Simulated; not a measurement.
# In3Sb: convergence and cost

This session on In3Sb sets out to test the k-point mesh shifted by half a step.

Computed with an electronic-structure code (DFT r2SCAN, scalar-relativistic, plane waves, PAW, unless a step's input says otherwise).

1 further run of the same task is left out (set aside as unsound or not needed). Runs told in other sessions of the task aren't counted.

### 1 The system as given

Symmetry: Pm-3m, No. 221, cubic system. Conventional cell: a = 4.837 Å, b = 4.837 Å, c = 4.837 Å, α = 90.00°, β = 90.00°, γ = 90.00°. Around In (site symmetry 4/mmm) lie 8 In at 3.42 Å and 4 Sb at 3.42 Å. Sb (site symmetry m-3m) has 12 In at 3.42 Å in its first shell of neighbours.

Structure file:

```cif
data_structure
_symmetry_space_group_name_H-M 'P 1'
_symmetry_Int_Tables_number 1
_cell_length_a 4.8370
_cell_length_b 4.8370
_cell_length_c 4.8370
_cell_angle_alpha 90.000
_cell_angle_beta 90.000
_cell_angle_gamma 90.000
_cell_volume 113.17
loop_
_atom_site_label
_atom_site_type_symbol
_atom_site_fract_x
_atom_site_fract_y
_atom_site_fract_z
_atom_site_occupancy
In1 In 0.50000 0.50000 0.00000 1
In2 In 0.50000 0.00000 0.50000 1
In3 In 0.00000 0.50000 0.50000 1
Sb1 Sb 0.00000 0.00000 0.00000 1
```

The structure comes from the Materials Project (structure only); it is used as listed.

### 2 The base input

Contents of input.yaml:

```yaml
crystal:
  lattice:
    - [4.836962, 0.0, 0.0]
    - [0.0, 4.836962, 0.0]
    - [0.0, 0.0, 4.836962]
  atoms:
    - { symbol: In, position: [0.5, 0.5, 0.0] }
    - { symbol: In, position: [0.5, 0.0, 0.5] }
    - { symbol: In, position: [0.0, 0.5, 0.5] }
    - { symbol: Sb, position: [0.0, 0.0, 0.0] }
basis:
  ecutwfc: 500
kpoints:
  mp_grid: { grid: [10, 10, 10] }
hamiltonian:
  xc: r2scan
scf:
  occupations: { method: gaussian, width: 0.1 }
output:
  forces: true
  stress: true
  eigenvalues: true
  populations: true
  write_density: true
  write_potential: true
  elf: true
  volumetric_format: npy
```


### 3 K-point mesh shifted by half a step: 4×4×4

input.yaml, as its differences from that of step 2:

```diff
@@ -13,3 +13,3 @@
 kpoints:
-  mp_grid: { grid: [10, 10, 10] }
+  mp_grid: { grid: [4, 4, 4], shift: [0.5, 0.5, 0.5] }
 hamiltonian:
@@ -22,6 +22 @@
   eigenvalues: true
-  populations: true
-  write_density: true
-  write_potential: true
-  elf: true
-  volumetric_format: npy
```

Started as:

```bash
> dft run input.yaml --threads 1 --pin off --max-ram 2560MiB --backend cpu --events-out ev --progress --plain --runs-dir out
```

What it wrote, cut to the lines that bear on the results:

```text
Warning: RAYON_NUM_THREADS=1 ignored (pool sized by the plan → 1); use --threads N
[...]
Pseudopotentials: kind: paw
Pseudopotential: In, paw, valence charge 13, recommended cutoff 500 eV (meta_gga), In.paw
Pseudopotential: Sb, paw, valence charge 15, recommended cutoff 500 eV (meta_gga), Sb.paw
Functional definition: r2SCAN
[...]
Crystal: 4 atoms, lattice volume = 113.167 Å³
Basis set: ecut = 500 eV, 2897 PW (Γ), exchange–correlation on 144×144×144 points (64 copies of the dense FFT grid, shifted against one another)
Bands: 33, of which v1, the nominal top of the filled ones, is band 27 counted from 1 (26 counted from 0)
Symmetry: 48 space group operations
Space group: Pm-3m (ITA 221), of the structure as read, at distance tolerance 4.8e-5 Å
k-points: 4 of 64
[...]
SCF iter   1: F=—  HF=-23334.444619 eV  |F-HF|=—  |Δ(HF+E_count)|=         —  Δρ=6.91e-3  dr2=3.44e-2  dr2_τ=1.84e-3  ethr=1.77e-3  ⟨swp⟩=7.2  Hψ=579  notcnv=0
[...]
SCF iter   7: F=-23334.457336 eV  HF=-23334.457336 eV  |F-HF|=5.20e-8  |Δ(HF+E_count)|=   4.24e-7  Δρ=4.63e-6  dr2=2.45e-8  dr2_τ=2.43e-10  ethr=1.85e-10  ⟨swp⟩=7.8  Hψ=596  notcnv=0
[...]
SCF converged after 7 iterations
Free energy (F): -23334.457336 eV
[...]
E sigma→0 (E₀):  -23334.444478 eV
Entropy (-TS):   -0.025716 eV (-6.429 meV/atom)
Fermi energy:    8.957798 eV
[...]
--- Forces (eV/Å), atoms counted from 1 ---
  atom   1  In     0.00000000     0.00000000    -0.00000000
  atom   2  In     0.00000000    -0.00000000     0.00000000
  atom   3  In     0.00000000    -0.00000000    -0.00000000
  atom   4  Sb    -0.00000000     0.00000000     0.00000000
[...]
--- Stress (GPa, compression-positive) ---
       -1.402210       0.000000       0.000000
       -0.000000      -1.402210       0.000000
        0.000000       0.000000      -1.402210
  P = ⅓ Tr σ = -1.4022 GPa (-14.022 kbar)
--- Band table (eV) ---
[...]
```

It took 8.8 s on 1 thread of Intel Xeon at 2.50GHz (Skylake/Cascade Lake), shared host; peak memory 0.56 GiB.

Result: -5833.6111 eV/atom at zero smearing, pressure -1.40 GPa and no gap on the mesh.

### 4 K-point mesh shifted by half a step set to 6×6×6

input.yaml, as its differences from that of step 3:

```diff
@@ -13,3 +13,3 @@
 kpoints:
-  mp_grid: { grid: [4, 4, 4], shift: [0.5, 0.5, 0.5] }
+  mp_grid: { grid: [6, 6, 6], shift: [0.5, 0.5, 0.5] }
 hamiltonian:
```

Started as:

```bash
> dft run input.yaml --threads 1 --pin off --max-ram 2560MiB --backend cpu --events-out ev --progress --plain --runs-dir out
```

What it wrote, cut to the lines that bear on the results:

```text
Warning: RAYON_NUM_THREADS=1 ignored (pool sized by the plan → 1); use --threads N
[...]
[... 4 set-up lines as earlier in the session ...]
[...]
Crystal: 4 atoms, lattice volume = 113.167 Å³
Basis set: ecut = 500 eV, 2897 PW (Γ), exchange–correlation on 144×144×144 points (64 copies of the dense FFT grid, shifted against one another)
Bands: 33, of which v1, the nominal top of the filled ones, is band 27 counted from 1 (26 counted from 0)
[... 2 set-up lines as earlier in the session ...]
k-points: 10 of 216
[...]
SCF iter   1: F=—  HF=-23334.372006 eV  |F-HF|=—  |Δ(HF+E_count)|=         —  Δρ=7.06e-3  dr2=3.45e-2  dr2_τ=1.79e-3  ethr=1.77e-3  ⟨swp⟩=7.1  Hψ=1471  notcnv=0  defer=2
[...]
SCF iter   7: F=-23334.383053 eV  HF=-23334.383053 eV  |F-HF|=2.21e-8  |Δ(HF+E_count)|=   1.26e-7  Δρ=3.65e-6  dr2=1.55e-8  dr2_τ=1.96e-10  ethr=1.85e-10  ⟨swp⟩=7.8  Hψ=1502  notcnv=0
[...]
SCF converged after 7 iterations
Free energy (F): -23334.383053 eV
[...]
E sigma→0 (E₀):  -23334.377348 eV
Entropy (-TS):   -0.011411 eV (-2.853 meV/atom)
Fermi energy:    9.461578 eV
[...]
--- Forces (eV/Å), atoms counted from 1 ---
  atom   1  In     0.00000000    -0.00000000     0.00000000
  atom   2  In     0.00000000    -0.00000000     0.00000000
  atom   3  In     0.00000000     0.00000000    -0.00000000
  atom   4  Sb    -0.00000000    -0.00000000    -0.00000000
[...]
--- Stress (GPa, compression-positive) ---
       -1.461734      -0.000000      -0.000000
       -0.000000      -1.461734       0.000000
       -0.000000       0.000000      -1.461734
  P = ⅓ Tr σ = -1.4617 GPa (-14.617 kbar)
--- Band table (eV; the first three rows and the last of 10) ---
[...]
```

Wall time 14 s (1 thread of Intel Xeon at 2.50GHz (Skylake/Cascade Lake), shared host); peak memory 0.59 GiB.

Result: -5833.5943 eV/atom at zero smearing, pressure -1.46 GPa and no gap on the mesh.

### 5 K-point mesh shifted by half a step: 8×8×8

input.yaml, as its differences from that of step 4:

```diff
@@ -13,3 +13,3 @@
 kpoints:
-  mp_grid: { grid: [6, 6, 6], shift: [0.5, 0.5, 0.5] }
+  mp_grid: { grid: [8, 8, 8], shift: [0.5, 0.5, 0.5] }
 hamiltonian:
```

Started as:

```bash
> dft run input.yaml --threads 1 --pin off --max-ram 2560MiB --backend cpu --events-out ev --progress --plain --runs-dir out
```

What it wrote, cut to the lines that bear on the results:

```text
Warning: RAYON_NUM_THREADS=1 ignored (pool sized by the plan → 1); use --threads N
[...]
[... 4 set-up lines as earlier in the session ...]
[...]
Crystal: 4 atoms, lattice volume = 113.167 Å³
Basis set: ecut = 500 eV, 2897 PW (Γ), exchange–correlation on 144×144×144 points (64 copies of the dense FFT grid, shifted against one another)
Bands: 33, of which v1, the nominal top of the filled ones, is band 27 counted from 1 (26 counted from 0)
[... 2 set-up lines as earlier in the session ...]
k-points: 20 of 512
[...]
SCF iter   1: F=—  HF=-23334.364883 eV  |F-HF|=—  |Δ(HF+E_count)|=         —  Δρ=6.84e-3  dr2=3.15e-2  dr2_τ=1.80e-3  ethr=1.77e-3  ⟨swp⟩=7.1  Hψ=2960  notcnv=0  defer=3
[...]
SCF iter   8: F=-23334.377154 eV  HF=-23334.377154 eV  |F-HF|=1.60e-8  |Δ(HF+E_count)|=   2.15e-7  Δρ=3.25e-6  dr2=1.52e-8  dr2_τ=9.05e-11  ethr=1.85e-10  ⟨swp⟩=10.2  Hψ=3065  notcnv=0
[...]
SCF converged after 8 iterations
Free energy (F): -23334.377154 eV
[...]
E sigma→0 (E₀):  -23334.373478 eV
Entropy (-TS):   -0.007350 eV (-1.838 meV/atom)
Fermi energy:    9.415220 eV
[...]
--- Forces (eV/Å), atoms counted from 1 ---
  atom   1  In     0.00000000     0.00000000     0.00000000
  atom   2  In     0.00000000    -0.00000000    -0.00000000
  atom   3  In     0.00000000    -0.00000000    -0.00000000
  atom   4  Sb    -0.00000000    -0.00000000    -0.00000000
[...]
--- Stress (GPa, compression-positive) ---
       -1.266756       0.000000       0.000000
        0.000000      -1.266756       0.000000
        0.000000       0.000000      -1.266756
  P = ⅓ Tr σ = -1.2668 GPa (-12.668 kbar)
--- Band table (eV; the first three rows and the last of 20) ---
[...]
```

Wall time 23 s (1 thread of Intel Xeon at 2.50GHz (Skylake/Cascade Lake), shared host); peak memory 0.62 GiB.

Read-out: -5833.5934 eV/atom at zero smearing, pressure -1.27 GPa and no gap on the mesh.

### 6 Summary: the k-point mesh shifted by half a step

ΔE: energy per atom at zero smearing, less that of the base run (10×10×10 mesh through Γ, Gaussian smearing of 0.1 eV). Pressure is positive in compression.

| shifted mesh | ΔE (meV/atom) | pressure (GPa) | irreducible points | SCF cycles | CPU time |
| --- | --- | --- | --- | --- | --- |
| 4×4×4 | -23.5 | -1.40 | 4 | 7 | 8.7 s |
| 6×6×6 | -6.74 | -1.46 | 10 | 7 | 14 s |
| 8×8×8 | -5.77 | -1.27 | 20 | 8 | 23 s |

CPU times come from a shared host, so they are rough.

### 7 What came out

| quantity | value |
| --- | --- |
| largest energy shift, k-point mesh shifted by half a step | -23.5 meV/atom at 4×4×4 |

What this shows: The densest shifted mesh lands 5.77 meV/atom from the base run. Spin-orbit coupling is left out for Sb.
